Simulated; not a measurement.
**Te2Mo: a Mo vacancy**

Aim: put a Mo vacancy into a supercell of Te2Mo (P-3m1 host), relax it, and see where its spin, its levels and any extra charge sit.

Program: an electronic-structure code. Level of theory: DFT PBE, scalar-relativistic, plane waves, PAW. These are calculated values, not measurements.

## Step 1: Starting point

The structure is trigonal, space group P-3m1 (No. 164). Conventional cell: a = 3.560 Å, b = 3.560 Å, c = 24.811 Å, α = 90.00°, β = 90.00°, γ = 120.00°. Te (site symmetry 3m) is surrounded by 3 Mo at 2.73 Å. Te (site symmetry 3m) is surrounded by 3 Mo at 2.72 Å. Around Mo (site symmetry 3m) lie 6 Te at 2.72 to 2.73 Å.

Structure file:

```cif
data_structure
_symmetry_space_group_name_H-M 'P 1'
_symmetry_Int_Tables_number 1
_cell_length_a 10.6812
_cell_length_b 10.6812
_cell_length_c 24.8113
_cell_angle_alpha 90.000
_cell_angle_beta 90.000
_cell_angle_gamma 120.000
_cell_volume 2451.42
loop_
_atom_site_label
_atom_site_type_symbol
_atom_site_fract_x
_atom_site_fract_y
_atom_site_fract_z
_atom_site_occupancy
Te1 Te 0.11111 0.22222 0.07937 1
Te2 Te 0.11111 0.55556 0.07937 1
Te3 Te 0.11111 0.88889 0.07937 1
Te4 Te 0.44444 0.22222 0.07937 1
Te5 Te 0.44444 0.55556 0.07937 1
Te6 Te 0.44444 0.88889 0.07937 1
Te7 Te 0.77778 0.22222 0.07937 1
Te8 Te 0.77778 0.55556 0.07937 1
Te9 Te 0.77778 0.88889 0.07937 1
Te10 Te 0.22222 0.11111 0.77636 1
Te11 Te 0.22222 0.44444 0.77636 1
Te12 Te 0.22222 0.77778 0.77636 1
Te13 Te 0.55556 0.11111 0.77636 1
Te14 Te 0.55556 0.44444 0.77636 1
Te15 Te 0.55556 0.77778 0.77636 1
Te16 Te 0.88889 0.11111 0.77636 1
Te17 Te 0.88889 0.44444 0.77636 1
Te18 Te 0.88889 0.77778 0.77636 1
Te19 Te 0.22222 0.11111 0.92063 1
Te20 Te 0.22222 0.44444 0.92063 1
Te21 Te 0.22222 0.77778 0.92063 1
Te22 Te 0.55556 0.11111 0.92063 1
Te23 Te 0.55556 0.44444 0.92063 1
Te24 Te 0.55556 0.77778 0.92063 1
Te25 Te 0.88889 0.11111 0.92063 1
Te26 Te 0.88889 0.44444 0.92063 1
Te27 Te 0.88889 0.77778 0.92063 1
Te28 Te 0.11111 0.22222 0.22364 1
Te29 Te 0.11111 0.55556 0.22364 1
Te30 Te 0.11111 0.88889 0.22364 1
Te31 Te 0.44444 0.22222 0.22364 1
Te32 Te 0.44444 0.55556 0.22364 1
Te33 Te 0.44444 0.88889 0.22364 1
Te34 Te 0.77778 0.22222 0.22364 1
Te35 Te 0.77778 0.55556 0.22364 1
Te36 Te 0.77778 0.88889 0.22364 1
Mo1 Mo 0.11111 0.22222 0.84846 1
Mo2 Mo 0.11111 0.55556 0.84846 1
Mo3 Mo 0.11111 0.88889 0.84846 1
Mo4 Mo 0.44444 0.22222 0.84846 1
Mo5 Mo 0.44444 0.55556 0.84846 1
Mo6 Mo 0.44444 0.88889 0.84846 1
Mo7 Mo 0.77778 0.22222 0.84846 1
Mo8 Mo 0.77778 0.55556 0.84846 1
Mo9 Mo 0.77778 0.88889 0.84846 1
Mo10 Mo 0.22222 0.11111 0.15154 1
Mo11 Mo 0.22222 0.44444 0.15154 1
Mo12 Mo 0.22222 0.77778 0.15154 1
Mo13 Mo 0.55556 0.11111 0.15154 1
Mo14 Mo 0.55556 0.44444 0.15154 1
Mo15 Mo 0.55556 0.77778 0.15154 1
Mo16 Mo 0.88889 0.11111 0.15154 1
Mo17 Mo 0.88889 0.44444 0.15154 1
Mo18 Mo 0.88889 0.77778 0.15154 1
```

The runs take a perfect supercell of 54 atoms; the defect goes to fractional position (0.111, 0.222, 0.849).

## Step 2: The perfect supercell

input.yaml

```yaml
crystal:
  lattice:
    - [10.681175, 0.0, 0.0]
    - [-5.340588, 9.250169, 0.0]
    - [0.0, 0.0, 24.811262]
  atoms:
    - { symbol: Te, position: [0.111111, 0.222222, 0.079371] }
    - { symbol: Te, position: [0.111111, 0.555556, 0.079371] }
    - { symbol: Te, position: [0.111111, 0.888889, 0.079371] }
    - { symbol: Te, position: [0.444444, 0.222222, 0.079371] }
    - { symbol: Te, position: [0.444444, 0.555556, 0.079371] }
    - { symbol: Te, position: [0.444444, 0.888889, 0.079371] }
    - { symbol: Te, position: [0.777778, 0.222222, 0.079371] }
    - { symbol: Te, position: [0.777778, 0.555556, 0.079371] }
    - { symbol: Te, position: [0.777778, 0.888889, 0.079371] }
    - { symbol: Te, position: [0.222222, 0.111111, 0.776361] }
    - { symbol: Te, position: [0.222222, 0.444444, 0.776361] }
    - { symbol: Te, position: [0.222222, 0.777778, 0.776361] }
    - { symbol: Te, position: [0.555556, 0.111111, 0.776361] }
    - { symbol: Te, position: [0.555556, 0.444444, 0.776361] }
    - { symbol: Te, position: [0.555556, 0.777778, 0.776361] }
    - { symbol: Te, position: [0.888889, 0.111111, 0.776361] }
    - { symbol: Te, position: [0.888889, 0.444444, 0.776361] }
    - { symbol: Te, position: [0.888889, 0.777778, 0.776361] }
    - { symbol: Te, position: [0.222222, 0.111111, 0.920629] }
    - { symbol: Te, position: [0.222222, 0.444444, 0.920629] }
    - { symbol: Te, position: [0.222222, 0.777778, 0.920629] }
    - { symbol: Te, position: [0.555556, 0.111111, 0.920629] }
    - { symbol: Te, position: [0.555556, 0.444444, 0.920629] }
    - { symbol: Te, position: [0.555556, 0.777778, 0.920629] }
    - { symbol: Te, position: [0.888889, 0.111111, 0.920629] }
    - { symbol: Te, position: [0.888889, 0.444444, 0.920629] }
    - { symbol: Te, position: [0.888889, 0.777778, 0.920629] }
    - { symbol: Te, position: [0.111111, 0.222222, 0.223639] }
    - { symbol: Te, position: [0.111111, 0.555556, 0.223639] }
    - { symbol: Te, position: [0.111111, 0.888889, 0.223639] }
    - { symbol: Te, position: [0.444444, 0.222222, 0.223639] }
    - { symbol: Te, position: [0.444444, 0.555556, 0.223639] }
    - { symbol: Te, position: [0.444444, 0.888889, 0.223639] }
    - { symbol: Te, position: [0.777778, 0.222222, 0.223639] }
    - { symbol: Te, position: [0.777778, 0.555556, 0.223639] }
    - { symbol: Te, position: [0.777778, 0.888889, 0.223639] }
    - { symbol: Mo, position: [0.111111, 0.222222, 0.848459] }
    - { symbol: Mo, position: [0.111111, 0.555556, 0.848459] }
    - { symbol: Mo, position: [0.111111, 0.888889, 0.848459] }
    - { symbol: Mo, position: [0.444444, 0.222222, 0.848459] }
    - { symbol: Mo, position: [0.444444, 0.555556, 0.848459] }
    - { symbol: Mo, position: [0.444444, 0.888889, 0.848459] }
    - { symbol: Mo, position: [0.777778, 0.222222, 0.848459] }
    - { symbol: Mo, position: [0.777778, 0.555556, 0.848459] }
    - { symbol: Mo, position: [0.777778, 0.888889, 0.848459] }
    - { symbol: Mo, position: [0.222222, 0.111111, 0.151541] }
    - { symbol: Mo, position: [0.222222, 0.444444, 0.151541] }
    - { symbol: Mo, position: [0.222222, 0.777778, 0.151541] }
    - { symbol: Mo, position: [0.555556, 0.111111, 0.151541] }
    - { symbol: Mo, position: [0.555556, 0.444444, 0.151541] }
    - { symbol: Mo, position: [0.555556, 0.777778, 0.151541] }
    - { symbol: Mo, position: [0.888889, 0.111111, 0.151541] }
    - { symbol: Mo, position: [0.888889, 0.444444, 0.151541] }
    - { symbol: Mo, position: [0.888889, 0.777778, 0.151541] }
basis:
  ecutwfc: 420
  fft_grid_basis: typed
kpoints:
  mp_grid: { grid: [3, 3, 1] }
hamiltonian:
  xc: pbe
  pseudopotentials: { kind: paw }
scf:
  occupations: { method: gaussian, width: 0.05 }
output:
  forces: true
  stress: false
  eigenvalues: true
  bader: false
  write_density: true
  volumetric_format: npy
```

Launch:

```console
$ dft run input.yaml --threads 8 --pin off --max-ram 16384MiB --backend cpu --events-out ev --progress --plain --runs-dir out
```

Standard output, shortened:

```text
Warning: the atoms were moved onto the symmetric positions of the space group found under crystal.symmetry.tolerance 1.0e-5 (fractional; no operation is sought that the atoms, as they stand in a round, miss by more than twice it, and no atom is moved by as much as it), and the run uses [...]
Warning: RAYON_NUM_THREADS=8 ignored (pool sized by the plan → 8); use --threads N
[...]
Pseudopotentials: kind: paw
Pseudopotential: Te, paw, valence charge 16, recommended cutoff 420 eV (normal), Te.paw
Pseudopotential: Mo, paw, valence charge 14, recommended cutoff 420 eV (normal), Mo.paw
Functional definition: PBE
[...]
Crystal: 54 atoms, lattice volume = 2451.419 Å³
Basis set: ecut = 420 eV, 47837 PW (Γ), exchange–correlation on 144×144×360 points (8 copies of the dense FFT grid, shifted against one another)
[...]
SCF converged after 10 iterations
an eigenvalue changed by more than its tolerance at an iteration that met the thresholds in force, so the SCF went on 1 time: at the last check that was made one still changed by 18.07 meV, over its tolerance of 10.00 meV (output.eigenvalues, Limitations)
the last check of whether an eigenvalue changes by more than its tolerance under the output density was not made (no_room)
Free energy (F): -340501.168725 eV
[...]
E sigma→0 (E₀):  -340501.168725 eV
Fermi energy:    5.088568 eV
[...]
--- Forces (eV/Å), atoms counted from 1 ---
  atom   1  Te    -0.00000000     0.00000000    -0.21820618
  atom   2  Te    -0.00000000     0.00000000    -0.21820618
  atom   3  Te    -0.00000000     0.00000000    -0.21820618
  atom   4  Te    -0.00000000     0.00000000    -0.21820618
  atom   5  Te    -0.00000000     0.00000000    -0.21820618
  atom   6  Te    -0.00000000     0.00000000    -0.21820618
  atom   7  Te    -0.00000000     0.00000000    -0.21820618
  atom   8  Te    -0.00000000     0.00000000    -0.21820618
[...]
--- Band table (eV) ---
[...]
```

Wall time 20 s (8 threads of AMD EPYC 9R45 (Zen 5), shared host); peak memory 14 GiB.

[end of part 1 of 4]
